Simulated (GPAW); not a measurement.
## BiTe in GPAW: the effect of target pressure

Crystal: BiTe.

```
Bi Te
1.0
     0.00000    3.23500    3.23500
     3.23500    0.00000    3.23500
     3.23500    3.23500    0.00000
Bi Te
1 1
Direct
  0.00000 0.00000 0.00000
  0.50000 0.50000 0.50000
```

Alike in all runs:

* Program: GPAW 26.7.0
* Task: relaxation of cell and atoms
* Functional: PBE
* Potentials or basis: GPAW PAW data sets (gpaw-data 1.2.1)
* Cutoff: 600 eV
* Basis: pw
* k mesh: 7 × 7 × 7
* Occupations: fermi-dirac, width 0.05 eV
* Spin: no spin polarisation

Each run relaxes the cell or the atoms first.

```tsv
target pressure	target pressure	relaxed volume (Å³/atom)
0 GPa	-	34.35
2 GPa	2 GPa	33.01
5 GPa	5 GPa	31.47
10 GPa	10 GPa	?
20 GPa	20 GPa	26.84
30 GPa	30 GPa	25.07
```

Task: What does the run with target pressure 10 GPa give?

Result: Relaxed volume 29.52 Å³/atom.

Worked out: In Murnaghan's law V^(-B') rises as a straight line in P. The other rows fit best with B' = 4.0, V0 = 34.34 Å³/atom and B0 = 48 GPa, which gives 29.48 Å³/atom at 10 GPa, against the run's 29.52.

Caveats: the real-space grid changes only in steps as the cell moves; the volume moved by over 15 % at a fixed basis, so the end points are rough (some runs).

Cost: 6 timed runs behind this (PBE cell relaxation; inputs of 2 atoms) took 44 to 65 s of wall time each (median 57 s), on one thread of Arm Neoverse V2. The hosts were shared with other jobs.
